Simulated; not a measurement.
# Ionisation of As: one atom, several choices of functional

How much does the choice of functional matter for taking an electron from As? Both As ([Ar] 3d10 4s2 4p3) and As⁺ ([Ar] 3d10 4s2 4p2) are run for each choice.

Program: a radial shooting solver on a logarithmic mesh, Libxc functionals. Level of theory: Dirac Kohn-Sham, spin-unpolarised, spherical densities, finite nucleus; open shells fill j = l - 1/2 first. These are calculated values, not measurements, unless marked.

## (1) The system

```
element       : arsenic (Z = 33)
charge        : 0
electrons     : 33
configuration : [Ar] 3d10 4s2 4p3
ion           : As⁺, [Ar] 3d10 4s2 4p2
choices       : XLYP; PBEsol; BP86; AM05; RPBE; PBE; BLYP; LDA (Slater exchange, Perdew-Wang correlation); exchange-only PBE
```

## (2) XLYP: As

Settings of this run:

```text
Z 33
configuration [Ar] 3d10 4s2 4p3
relativity Dirac
functional xlyp
spin unpolarised
j_filling energy
nucleus finite rms 4.0968 fm
c 137.035999084
```

## (3) XLYP: As⁺

Input: that of step 2 with these lines changed.

```diff
@@ -1,3 +1,3 @@
 Z 33
-configuration [Ar] 3d10 4s2 4p3
+configuration [Ar] 3d10 4s2 4p2
 relativity Dirac
```

## (4) PBEsol: As

Settings of this run:

```text
Z 33
configuration [Ar] 3d10 4s2 4p3
relativity Dirac
functional pbe_sol,pbe_sol
spin unpolarised
j_filling energy
nucleus finite rms 4.0968 fm
c 137.035999084
```

## (5) PBEsol: As⁺

Input: that of step 4 with these lines changed.

```diff
@@ -1,3 +1,3 @@
 Z 33
-configuration [Ar] 3d10 4s2 4p3
+configuration [Ar] 3d10 4s2 4p2
 relativity Dirac
```

## (6) BP86: As

Settings of this run:

```text
Z 33
configuration [Ar] 3d10 4s2 4p3
relativity Dirac
functional b88,p86
spin unpolarised
j_filling energy
nucleus finite rms 4.0968 fm
c 137.035999084
```

## (7) BP86: As⁺

Input: that of step 6 with these lines changed.

```diff
@@ -1,3 +1,3 @@
 Z 33
-configuration [Ar] 3d10 4s2 4p3
+configuration [Ar] 3d10 4s2 4p2
 relativity Dirac
```

## (8) AM05: As

Settings of this run:

```text
Z 33
configuration [Ar] 3d10 4s2 4p3
relativity Dirac
functional am05,am05
spin unpolarised
j_filling energy
nucleus finite rms 4.0968 fm
c 137.035999084
```

## (9) AM05: As⁺

Input: that of step 8 with these lines changed.

```diff
@@ -1,3 +1,3 @@
 Z 33
-configuration [Ar] 3d10 4s2 4p3
+configuration [Ar] 3d10 4s2 4p2
 relativity Dirac
```

## (10) RPBE: As

Settings of this run:

```text
Z 33
configuration [Ar] 3d10 4s2 4p3
relativity Dirac
functional rpbe,pbe
spin unpolarised
j_filling energy
nucleus finite rms 4.0968 fm
c 137.035999084
```

## (11) RPBE: As⁺

Input: that of step 10 with these lines changed.

```diff
@@ -1,3 +1,3 @@
 Z 33
-configuration [Ar] 3d10 4s2 4p3
+configuration [Ar] 3d10 4s2 4p2
 relativity Dirac
```

## (12) PBE: As

Settings of this run:

```text
Z 33
configuration [Ar] 3d10 4s2 4p3
relativity Dirac
functional pbe,pbe
spin unpolarised
j_filling energy
nucleus finite rms 4.0968 fm
c 137.035999084
```

## (13) PBE: As⁺

Input: that of step 12 with these lines changed.

```diff
@@ -1,3 +1,3 @@
 Z 33
-configuration [Ar] 3d10 4s2 4p3
+configuration [Ar] 3d10 4s2 4p2
 relativity Dirac
```

## (14) BLYP: As

Settings of this run:

```text
Z 33
configuration [Ar] 3d10 4s2 4p3
relativity Dirac
functional b88,lyp
spin unpolarised
j_filling energy
nucleus finite rms 4.0968 fm
c 137.035999084
```

## (15) BLYP: As⁺

Input: that of step 14 with these lines changed.

```diff
@@ -1,3 +1,3 @@
 Z 33
-configuration [Ar] 3d10 4s2 4p3
+configuration [Ar] 3d10 4s2 4p2
 relativity Dirac
```

## (16) LDA (Slater exchange, Perdew-Wang correlation): As

Settings of this run:

```text
Z 33
configuration [Ar] 3d10 4s2 4p3
relativity Dirac
functional lda,pw
spin unpolarised
j_filling energy
nucleus finite rms 4.0968 fm
c 137.035999084
```

## (17) LDA (Slater exchange, Perdew-Wang correlation): As⁺

Input: that of step 16 with these lines changed.

```diff
@@ -1,3 +1,3 @@
 Z 33
-configuration [Ar] 3d10 4s2 4p3
+configuration [Ar] 3d10 4s2 4p2
 relativity Dirac
```

## (18) exchange-only PBE: As

Settings of this run:

```text
Z 33
configuration [Ar] 3d10 4s2 4p3
relativity Dirac
functional pbe,
spin unpolarised
j_filling energy
nucleus finite rms 4.0968 fm
c 137.035999084
```

## (19) exchange-only PBE: As⁺

Input: that of step 18 with these lines changed.

```diff
@@ -1,3 +1,3 @@
 Z 33
-configuration [Ar] 3d10 4s2 4p3
+configuration [Ar] 3d10 4s2 4p2
 relativity Dirac
```

Q: Predict the outcome of this session. Wanted: for each run, functional; E(As); Δ-SCF; −ε(HOMO); <r> HOMO; error.

As calculated:

```csv
functional,E(As) (hartree),Δ-SCF (eV),−ε(HOMO) (eV),<r> HOMO (bohr),error (eV)
XLYP,-2261.65950,8.886,4.944,2.598,-0.90
PBEsol,-2259.32306,8.987,5.047,2.570,-0.80
BP86,-2261.54693,9.110,5.169,2.571,-0.68
AM05,-2258.03542,8.946,5.006,2.570,-0.84
RPBE,-2261.15110,8.940,5.016,2.585,-0.85
PBE,-2260.92299,8.979,5.047,2.579,-0.81
BLYP,-2261.33781,8.860,4.917,2.593,-0.93
"LDA (Slater exchange, Perdew-Wang correlation)",-2257.87009,9.145,5.189,2.570,-0.64
exchange-only PBE,-2259.35664,8.158,4.291,2.649,-1.63
```

What this shows: The NIST Atomic Spectra Database lists 9.789 eV (measured). The smallest miss is that of LDA (Slater exchange, Perdew-Wang correlation) (-0.64 eV), the largest that of exchange-only PBE (-1.63 eV). The ionisation energies span 0.99 eV, the total energies of As 103 eV: most of the change in the total cancels in the difference. Spin polarisation and multiplet splitting are left out, so open shells lie too high by an amount that depends on their filling.

**Sources of the measured values.**

NIST Atomic Spectra Database reports: ionisation energy of As 9.78855 eV.

Time and hardware: 18 timed runs behind this needed 0.09 to 0.11 s of wall time each (median 0.09 s), on one thread (processor not recorded).
